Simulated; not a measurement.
**C₂H₅BTe: single points with varied inputs**

How do the results and run time of C₂H₅BTe respond when the settings are drawn wide?

Computed with an electronic-structure code, Gaussian basis. Level: the settings change from run to run.

## Step 1: The relaxed structure

The structure was relaxed beforehand with PBE0-D4 in a triple-zeta def2 set. Te takes a core potential in def2 sets; no spin-orbit term is included.

SMILES `CC1B[Te]1`, 9 atoms, charge 0, spin multiplicity 1.

Atoms are counted from 1 here; the program's logs count them from 0.

Bond lengths: C1–C2 1.505 Å, C1–H5 1.092 Å, C1–H6 1.091 Å, C1–H7 1.097 Å, C2–B3 1.519 Å, C2–Te4 2.255 Å, C2–H8 1.088 Å, B3–Te4 2.093 Å, B3–H9 1.184 Å. Angles: C2–C1–H5 112.0°, C2–C1–H6 111.7°, C2–C1–H7 109.1°, H5–C1–H6 108.3°, H5–C1–H7 107.8°, H6–C1–H7 107.9°, C1–C2–B3 123.8°, C1–C2–Te4 117.7°, C1–C2–H8 114.0°, B3–C2–Te4 63.9°, B3–C2–H8 117.7°, Te4–C2–H8 108.2°, C2–B3–Te4 75.4°, C2–B3–H9 144.9°, Te4–B3–H9 139.6°, C2–Te4–B3 40.7°.

## Step 2: r2SCAN/ANO-RCC-VTZP

This run has charge +1, multiplicity 2, atoms shaken by 0.03 Å.

in.yaml reads:

```yaml
crystal:
  periodic: [false, false, false]
  atoms:
    - {symbol: C, position_ang: [0.214443, 0.750294, -0.767166]}
    - {symbol: C, position_ang: [0.212810, -0.507890, -0.079036]}
    - {symbol: B, position_ang: [-0.213274, -0.674560, 1.467762]}
    - {symbol: Te, position_ang: [-1.819869, -1.466457, 0.381852]}
    - {symbol: H, position_ang: [0.008112, 0.637248, -1.821053]}
    - {symbol: H, position_ang: [-0.528594, 1.509419, -0.438546]}
    - {symbol: H, position_ang: [1.184092, 1.245617, -0.742692]}
    - {symbol: H, position_ang: [0.908761, -1.254743, -0.452849]}
    - {symbol: H, position_ang: [0.116568, -0.407414, 2.506412]}
basis:
  gaussian: {orbitals: ANO-RCC-VTZP}
total_charge: 1
magnetization: {spin_polarized: true, initial_magnetization: 1}
hamiltonian: {xc: {name: r2SCAN}}
output: {forces: true}
```

Started as:

```console
> dft run in.yaml --threads 2 --pin off --events-out ev --progress --plain --max-ram 4352MiB
```

Log, cut to the lines that bear on the results:

```text
Functional definition: r2SCAN
  name "r2SCAN"
  cite "Furness, Kaplan, Ning, Perdew & Sun, J. Phys. Chem. Lett. 11, 8208 (2020) doi:10.1021/acs.jpclett.0c02405"
  cite "Furness, Kaplan, Ning, Perdew & Sun, J. Phys. Chem. Lett. 11, 9248 (2020) doi:10.1021/acs.jpclett.0c03077"
  parent r2scan
[...]
1590 factors; their error is unknown
[...]
mean field -187690.36933838 eV, -6897.4938520837 hartree, gradient 2.7e-5 eV, S^2 0.758568; 6 other end points of the search recorded, 0 dependent functions left out
[...]
reference -187690.36935522 eV, -6897.4938527028 hartree; 37, 36 occupied and 191, 192 virtual orbitals, 1590 factors
Total energy: -187690.36935522 eV, -6897.4938527028 hartree
Relativity: scalar
Atom 0 at     0.214443     0.750294    -0.767166 Å, force    -1.121670     2.515579    -1.363679 eV/Å
Atom 1 at     0.212810    -0.507890    -0.079036 Å, force    -0.329723    -1.432533     3.842016 eV/Å
Atom 2 at    -0.213274    -0.674560     1.467762 Å, force     1.697391     0.706524    -2.947502 eV/Å
Atom 3 at    -1.819869    -1.466457     0.381852 Å, force    -1.248473    -0.761707    -1.062032 eV/Å
Atom 4 at     0.008112     0.637248    -1.821053 Å, force    -0.000284    -0.194632    -0.500618 eV/Å
Atom 5 at    -0.528594     1.509419    -0.438546 Å, force     0.463098    -0.544597     0.213254 eV/Å
Atom 6 at     1.184092     1.245617    -0.742692 Å, force     0.347499    -0.173195     0.363975 eV/Å
Atom 7 at     0.908761    -1.254743    -0.452849 Å, force    -0.177110    -0.407343    -0.156565 eV/Å
Atom 8 at     0.116568    -0.407414     2.506412 Å, force     0.369272     0.291905     1.611152 eV/Å
Dipole moment:     0.431572     0.213087     0.009360 e Å
```

It took 44 s on 2 threads of Intel Xeon Platinum 8488C, shared host; peak memory 0.66 GiB.

Largest force 4.114 eV/Å, ⟨S²⟩ 0.759.

## Step 3: CAM-B3LYP/x2c-TZVPPall

Set apart from the defaults: multiplicity 3, a point charge of 2.00 e beside it, D3(BJ) dispersion.

in.yaml reads:

```yaml
crystal:
  periodic: [false, false, false]
  atoms:
    - {symbol: C, position_ang: [0.197077, 0.800381, -0.804059]}
    - {symbol: C, position_ang: [0.201456, -0.505134, -0.055475]}
    - {symbol: B, position_ang: [-0.172436, -0.640089, 1.410322]}
    - {symbol: Te, position_ang: [-1.788730, -1.474230, 0.374487]}
    - {symbol: H, position_ang: [-0.027039, 0.662538, -1.863678]}
    - {symbol: H, position_ang: [-0.529243, 1.500565, -0.388921]}
    - {symbol: H, position_ang: [1.190123, 1.259490, -0.728902]}
    - {symbol: H, position_ang: [0.861574, -1.258416, -0.481517]}
    - {symbol: H, position_ang: [0.155717, -0.391405, 2.520843]}
basis:
  gaussian: {orbitals: x2c-TZVPPall, point_charges: [{charge: 2.00, position_ang: [4.835, -0.857, -0.249]}]}
magnetization: {spin_polarized: true, initial_magnetization: 2}
hamiltonian: {xc: {name: CAM-B3LYP}, dispersion: d3bj}
output: {forces: true}
```

Same command.

Log, cut to the lines that bear on the results:

```text
Functional definition: CAM-B3LYP
  name "CAM-B3LYP"
  cite "Yanai, Tew & Handy, Chem. Phys. Lett. 393, 51 (2004) doi:10.1016/j.cplett.2004.06.011"
  cite "Iikura, Tsuneda, Yanai & Hirao, J. Chem. Phys. 115, 3540 (2001) doi:10.1063/1.1383587"
  cite "Becke, Phys. Rev. A 38, 3098 (1988) doi:10.1103/PhysRevA.38.3098"
  cite "Lee, Yang & Parr, Phys. Rev. B 37, 785 (1988) doi:10.1103/PhysRevB.37.785"
  cite "Vosko, Wilk & Nusair, Can. J. Phys. 58, 1200 (1980) doi:10.1139/p80-159"
[...]
  # Exact exchange under (alpha + beta erf(omega r))/r, Becke's under what is left of 1/r.
[...]
1408 factors; their error is unknown
315 factors; integrals over basis functions are off by at most 1.1e-5 eV
[...]
mean field -187710.43971619 eV, -6898.2314248642 hartree, gradient 2.1e-5 eV, S^2 2.009415; 4 other end points of the search recorded, 0 dependent functions left out
[...]
Total energy: -187710.61473509 eV, -6898.2378566902 hartree
Relativity: scalar
Atom 0 at     0.197077     0.800381    -0.804059 Å, force    -0.256949    -0.061314    -0.545791 eV/Å
Atom 1 at     0.201456    -0.505134    -0.055475 Å, force    -0.221337     0.220330     1.035284 eV/Å
Atom 2 at    -0.172436    -0.640089     1.410322 Å, force     2.514692     0.718614     1.409450 eV/Å
Atom 3 at    -1.788730    -1.474230     0.374487 Å, force    -1.440811    -0.837909    -1.395361 eV/Å
Atom 4 at    -0.027039     0.662538    -1.863678 Å, force     0.054629     0.143196     0.005519 eV/Å
Atom 5 at    -0.529243     1.500565    -0.388921 Å, force     0.194949    -0.025764    -0.019330 eV/Å
Atom 6 at     1.190123     1.259490    -0.728902 Å, force    -0.045620     0.101403     0.060274 eV/Å
Atom 7 at     0.861574    -1.258416    -0.481517 Å, force    -0.241053    -0.393915    -0.531413 eV/Å
Atom 8 at     0.155717    -0.391405     2.520843 Å, force    -0.283821     0.109203    -0.141624 eV/Å
Dipole moment:    -0.931680    -0.113252    -0.328798 e Å
```

It took 51 s on 2 threads of Intel Xeon Platinum 8488C, shared host; peak memory 1.5 GiB.

Largest force 2.971 eV/Å, dipole 4.78 D, ⟨S²⟩ 2.009.

## Step 4: HF/def2-mTZVP

Set apart from the defaults: density fitting with def2-universal-jkfit.

in.yaml, as its differences from that of step 3:

```diff
@@ -13,5 +13,4 @@
 basis:
-  gaussian: {orbitals: x2c-TZVPPall, point_charges: [{charge: 2.00, position_ang: [4.835, -0.857, -0.249]}]}
-magnetization: {spin_polarized: true, initial_magnetization: 2}
-hamiltonian: {xc: {name: CAM-B3LYP}, dispersion: d3bj}
+  gaussian: {orbitals: def2-mTZVP, fitting: {mean_field: def2-universal-jkfit}}
+hamiltonian: {xc: {name: HF}}
 output: {forces: true}
```

The command is unchanged.

Log, cut to the lines that bear on the results:

```text
Functional definition: HF
  name "HF"
  cite "Fock, Z. Phys. 61, 126 (1930) doi:10.1007/BF01340294"
  parent pbe
[...]
533 factors; integrals over basis functions are off by at most 5.0e-1 eV
[...]
mean field -10076.92570727 eV, -370.3201893565 hartree, gradient 1.8e-5 eV, S^2 0.000000; 0 other end points of the search recorded, 0 dependent functions left out
[...]
reference -10076.92570727 eV, -370.3201893565 hartree; 23, 23 occupied and 85, 85 virtual orbitals, 533 factors
Total energy: -10076.92570727 eV, -370.3201893565 hartree
Atom 0 at     0.197077     0.800381    -0.804059 Å, force     0.034672     0.531954    -0.262752 eV/Å
Atom 1 at     0.201456    -0.505134    -0.055475 Å, force     0.325774    -0.440170    -0.093604 eV/Å
Atom 2 at    -0.172436    -0.640089     1.410322 Å, force     0.471202     0.254534     0.512111 eV/Å
Atom 3 at    -1.788730    -1.474230     0.374487 Å, force    -0.520187    -0.299018    -0.247154 eV/Å
Atom 4 at    -0.027039     0.662538    -1.863678 Å, force     0.061831     0.035271     0.369828 eV/Å
Atom 5 at    -0.529243     1.500565    -0.388921 Å, force     0.242333    -0.210734    -0.163290 eV/Å
Atom 6 at     1.190123     1.259490    -0.728902 Å, force    -0.301272    -0.135222    -0.022685 eV/Å
Atom 7 at     0.861574    -1.258416    -0.481517 Å, force    -0.275979     0.309036     0.215180 eV/Å
Atom 8 at     0.155717    -0.391405     2.520843 Å, force    -0.038375    -0.045651    -0.307634 eV/Å
Dipole moment:     0.375174     0.212743    -0.077118 e Å
```

Wall time 2.5 s (2 threads of Intel Xeon Platinum 8488C, shared host).

Largest force 0.741 eV/Å, dipole 2.10 D.

## Step 5: HSE06/def2-mTZVPP

Options: D3(BJ) dispersion.

in.yaml, as its differences from that of step 4:

```diff
@@ -13,4 +13,4 @@
 basis:
-  gaussian: {orbitals: def2-mTZVP, fitting: {mean_field: def2-universal-jkfit}}
-hamiltonian: {xc: {name: HF}}
+  gaussian: {orbitals: def2-mTZVPP}
+hamiltonian: {xc: {name: HSE06}, dispersion: d3bj}
 output: {forces: true}
```

Launched as before.

Log, cut to the lines that bear on the results:

```text
Functional definition: HSE06
  name "HSE06"
  cite "Heyd, Scuseria & Ernzerhof, J. Chem. Phys. 118, 8207 (2003) doi:10.1063/1.1564060"
  cite "Krukau, Vydrov, Izmaylov & Scuseria, J. Chem. Phys. 125, 224106 (2006) doi:10.1063/1.2404663"
  cite "Heyd & Scuseria, J. Chem. Phys. 120, 7274 (2004) doi:10.1063/1.1668634"
  cite "Ernzerhof & Perdew, J. Chem. Phys. 109, 3313 (1998) doi:10.1063/1.476928"
  cite "Perdew, Burke & Ernzerhof, Phys. Rev. Lett. 77, 3865 (1996) doi:10.1103/PhysRevLett.77.3865"
  parent pbe
[...]
  # The whole range is PBE's own exchange, as in plane waves. The composition of these papers is wPBEh.
[...]
1186 factors; integrals over basis functions are off by at most 1.3e-3 eV
91 factors; integrals over basis functions are off by at most 2.9e-7 eV
[...]
Total energy: -10121.90606482 eV, -371.9731870080 hartree
Atom 0 at     0.197077     0.800381    -0.804059 Å, force     0.008263     0.012905    -0.010486 eV/Å
Atom 1 at     0.201456    -0.505134    -0.055475 Å, force     0.118057     0.041335    -0.011892 eV/Å
Atom 2 at    -0.172436    -0.640089     1.410322 Å, force     0.079933     0.053401     0.079889 eV/Å
Atom 3 at    -1.788730    -1.474230     0.374487 Å, force    -0.222274    -0.110031    -0.014736 eV/Å
Atom 4 at    -0.027039     0.662538    -1.863678 Å, force    -0.005639    -0.008026    -0.022214 eV/Å
Atom 5 at    -0.529243     1.500565    -0.388921 Å, force    -0.018411     0.019026     0.012154 eV/Å
Atom 6 at     1.190123     1.259490    -0.728902 Å, force     0.020015     0.005339     0.008145 eV/Å
Atom 7 at     0.861574    -1.258416    -0.481517 Å, force     0.026812    -0.009295    -0.022924 eV/Å
Atom 8 at     0.155717    -0.391405     2.520843 Å, force    -0.006756    -0.004653    -0.017935 eV/Å
Dipole moment:     0.234845     0.147416    -0.142886 e Å
```

Run time: 6 s. Hardware: 2 threads of Intel Xeon Platinum 8488C, shared host.

Largest force 0.248 eV/Å, dipole 1.50 D.

## Step 6: HF/ANO-RCC-VTZP

Options: unrestricted orbitals.

in.yaml, as its differences from that of step 5:

```diff
@@ -13,4 +13,4 @@
 basis:
-  gaussian: {orbitals: def2-mTZVPP}
-hamiltonian: {xc: {name: HSE06}, dispersion: d3bj}
-output: {forces: true}
+  gaussian: {orbitals: ANO-RCC-VTZP}
+magnetization: {spin_polarized: true, initial_magnetization: 0}
+hamiltonian: {xc: {name: HF}}
```

The command is unchanged.

Log:

```text
Functional definition: HF
  name "HF"
  cite "Fock, Z. Phys. 61, 126 (1930) doi:10.1007/BF01340294"
  parent pbe
  exchange = exact_x
  correlation = 0
2157 factors; their error is unknown
mean field evaluation 1: about -187598.2238 eV, gradient 2.0e1 eV
mean field evaluation 2: about -187600.1121 eV, gradient 1.1e1 eV
mean field evaluation 4: about -187600.7960 eV, gradient 1.4e0 eV
mean field evaluation 8: about -187600.8070 eV, gradient 1.4e-1 eV
mean field evaluation 16: about -187601.4187 eV, gradient 1.7e-5 eV
mean field evaluation 32: about -187601.3672 eV, gradient 6.0e-1 eV
mean field -187601.41874330 eV, -6894.2249780077 hartree, gradient 3.0e-5 eV, S^2 0.000000; 0 other end points of the search recorded, 0 dependent functions left out
reference -187601.41874330 eV, -6894.2249780077 hartree; 37, 37 occupied and 191, 191 virtual orbitals, 2157 factors
Total energy: -187601.41874330 eV, -6894.2249780077 hartree
Relativity: scalar
```

Wall time 45 s (2 threads of Intel Xeon Platinum 8488C, shared host); peak memory 1.6 GiB.

⟨S²⟩ 0.000.

## Step 7: SVWN5/ANO-RCC-VTZP

in.yaml, as its differences from that of step 6:

```diff
@@ -14,3 +14,2 @@
   gaussian: {orbitals: ANO-RCC-VTZP}
-magnetization: {spin_polarized: true, initial_magnetization: 0}
-hamiltonian: {xc: {name: HF}}
+hamiltonian: {xc: {name: SVWN5}}
```

Launched as before.

Log:

```text
Functional definition: SVWN5
  name "SVWN5"
  cite "Dirac, Proc. Camb. Phil. Soc. 26, 376 (1930) doi:10.1017/S0305004100016108"
  cite "Slater, Phys. Rev. 81, 385 (1951) doi:10.1103/PhysRev.81.385"
  cite "Vosko, Wilk & Nusair, Can. J. Phys. 58, 1200 (1980) doi:10.1139/p80-159"
  exchange = slater_x
  correlation = vwn5_c
1590 factors; their error is unknown
mean field evaluation 1: about -187473.4205 eV, gradient 1.0e2 eV
mean field evaluation 2: about -187268.1033 eV, gradient 2.5e2 eV
mean field evaluation 4: about -187499.0427 eV, gradient 2.3e1 eV
mean field evaluation 8: about -187500.2177 eV, gradient 2.6e-1 eV
mean field evaluation 16: about -187500.1912 eV, gradient 2.6e-4 eV
mean field -187500.19123824 eV, -6890.5049358111 hartree, gradient 2.8e-5 eV, S^2 0.000000; 0 other end points of the search recorded, 0 dependent functions left out
reference -187500.19129634 eV, -6890.5049379461 hartree; 37, 37 occupied and 191, 191 virtual orbitals, 1590 factors
Total energy: -187500.19129634 eV, -6890.5049379461 hartree
Relativity: scalar
```

Run time: 7 s. Hardware: 2 threads of Intel Xeon Platinum 8488C, shared host.

## Step 8: revPBE0/ANO-RCC-VTZP

Options: unrestricted orbitals, high accuracy.

in.yaml, as its differences from that of step 7:

```diff
@@ -14,2 +14,4 @@
   gaussian: {orbitals: ANO-RCC-VTZP}
-hamiltonian: {xc: {name: SVWN5}}
+magnetization: {spin_polarized: true, initial_magnetization: 0}
+hamiltonian: {xc: {name: revPBE0}}
+accuracy: high
```

The command is unchanged.

Log, cut to the lines that bear on the results:

```text
Functional definition: revPBE0
  name "revPBE0"
  cite "Zhang & Yang, Phys. Rev. Lett. 80, 890 (1998) doi:10.1103/PhysRevLett.80.890"
  cite "Adamo & Barone, J. Chem. Phys. 110, 6158 (1999) doi:10.1063/1.478522"
  cite "Perdew, Burke & Ernzerhof, Phys. Rev. Lett. 77, 3865 (1996) doi:10.1103/PhysRevLett.77.3865"
[...]
4285 factors; integrals over basis functions are off by at most 5.3e-9 eV
[...]
mean field -187695.82788993 eV, -6897.6944501532 hartree, gradient 4.5e-8 eV, S^2 0.000000; 0 other end points of the search recorded, 0 dependent functions left out
reference -187695.82789592 eV, -6897.6944503735 hartree; 37, 37 occupied and 191, 191 virtual orbitals, 4285 factors
Total energy: -187695.82789592 eV, -6897.6944503735 hartree
Relativity: scalar
```

Run time: 2.4 min. Hardware: 2 threads of Intel Xeon Platinum 8488C, shared host; peak memory 2.2 GiB.

⟨S²⟩ 0.000.

## Step 9: r2SCANh/STO-3G

Set apart from the defaults: D3(BJ) with three-body dispersion, high accuracy.

in.yaml, as its differences from that of step 8:

```diff
@@ -13,5 +13,4 @@
 basis:
-  gaussian: {orbitals: ANO-RCC-VTZP}
-magnetization: {spin_polarized: true, initial_magnetization: 0}
-hamiltonian: {xc: {name: revPBE0}}
+  gaussian: {orbitals: STO-3G}
+hamiltonian: {xc: {name: r2SCANh}, dispersion: d3bjatm}
 accuracy: high
```

Launched as before.

Log, cut to the lines that bear on the results:

```text
Functional definition: r2SCANh
  name "r2SCANh"
  cite "Bursch, Neugebauer, Ehlert & Grimme, J. Chem. Phys. 156, 134105 (2022) doi:10.1063/5.0086040"
  cite "Furness, Kaplan, Ning, Perdew & Sun, J. Phys. Chem. Lett. 11, 8208 (2020) doi:10.1021/acs.jpclett.0c02405"
  cite "Furness, Kaplan, Ning, Perdew & Sun, J. Phys. Chem. Lett. 11, 9248 (2020) doi:10.1021/acs.jpclett.0c03077"
  parent r2scan
[...]
803 factors; integrals over basis functions are off by at most 4.9e-9 eV
[...]
mean field -181016.13349011 eV, -6652.2202086192 hartree, gradient 2.7e-8 eV, S^2 0.000000; 0 other end points of the search recorded, 0 dependent functions left out
reference -181016.13349056 eV, -6652.2202086358 hartree; 37, 37 occupied and 10, 10 virtual orbitals, 803 factors
Total energy: -181016.19310856 eV, -6652.2223995569 hartree
```

Wall time 3.7 s (2 threads of Intel Xeon Platinum 8488C, shared host).

## Step 10: PBE-QIDH/def2-SVP

This run has a grid of angular degree 47, finite nuclei, a point charge of 1.00 e beside it.

in.yaml, as its differences from that of step 9:

```diff
@@ -13,4 +13,3 @@
 basis:
-  gaussian: {orbitals: STO-3G}
-hamiltonian: {xc: {name: r2SCANh}, dispersion: d3bjatm}
-accuracy: high
+  gaussian: {orbitals: def2-SVP, final_grid: {core_spheres: 20, valence_spheres: 16, degree: 47}, nuclear_model: gaussian, point_charges: [{charge: 1.00, position_ang: [5.738, 0.671, 0.142]}]}
+hamiltonian: {xc: {name: PBE-QIDH}}
```

The command is unchanged.

Log, cut to the lines that bear on the results:

```text
Functional definition: PBE-QIDH
  name "PBE-QIDH"
  cite "Brémond, Sancho-García, Pérez-Jiménez & Adamo, J. Chem. Phys. 141, 031101 (2014) doi:10.1063/1.4890314"
  cite "Perdew, Burke & Ernzerhof, Phys. Rev. Lett. 77, 3865 (1996) doi:10.1103/PhysRevLett.77.3865"
[...]
1028 factors; integrals over basis functions are off by at most 1.4e-3 eV
[...]
mean field -10104.82118620 eV, -371.3453292991 hartree, gradient 9.4e-6 eV, S^2 0.000000; 0 other end points of the search recorded, 0 dependent functions left out
7 core orbitals not correlated: weight in the atoms' cores, before any rotation towards them, 1.000 or more for the frozen orbitals, at most 0.000 for the correlated occupied ones
reference -10104.82119622 eV, -371.3453296674 hartree; 16, 16 occupied and 70, 70 virtual orbitals, 1028 factors
second order -15.26999080 eV of doubles, -0.00000000 eV of singles
Total energy: -10109.91119316 eV, -371.5323836046 hartree
```

Wall time 3.7 s (2 threads of Intel Xeon Platinum 8488C, shared host).

## Step 11: The runs in one table

```
                 level  charge  multiplicity               geometry  functions  energy (eV)     time
   r2SCAN/ANO-RCC-VTZP       1             2                 shaken        228  -187690.369     44 s
CAM-B3LYP/x2c-TZVPPall       0             3  relaxed, point charge        223  -187710.615     51 s
         HF/def2-mTZVP       0             1                relaxed        108   -10076.926    2.5 s
     HSE06/def2-mTZVPP       0             1                relaxed        118   -10121.906      6 s
       HF/ANO-RCC-VTZP       0             1                relaxed        228  -187601.419     45 s
    SVWN5/ANO-RCC-VTZP       0             1                relaxed        228  -187500.191      7 s
  revPBE0/ANO-RCC-VTZP       0             1                relaxed        228  -187695.828  2.4 min
        r2SCANh/STO-3G       0             1                relaxed         47  -181016.193    3.7 s
     PBE-QIDH/def2-SVP       0             1  relaxed, point charge         93   -10109.911    3.7 s
```

## Step 12: What came out

```
                                         quantity                          value
                                             runs                              9
                                         quickest           HF/def2-mTZVP, 2.5 s
                                          slowest  revPBE0/ANO-RCC-VTZP, 2.4 min
spread of total energies, same state and geometry                    177618.9 eV
                  dipole, same state and geometry                 1.50 to 2.10 D
```

What this shows: Run time spans a factor of 56, from HF/def2-mTZVP to revPBE0/ANO-RCC-VTZP. The jobs differ in tasks and options as well as level. The totals spread over 177619 eV; they can't be compared across methods or bases. Some of these runs are scalar-relativistic and others not, which shifts the totals of all-electron atoms past neon by eV; core potentials, where a basis has them, take the core out of the total altogether. At the PBE0-D4/def2-TZVP geometry and in the same state, runs without warnings or point charges leave forces up to 0.74 eV/Å (HF/def2-mTZVP).
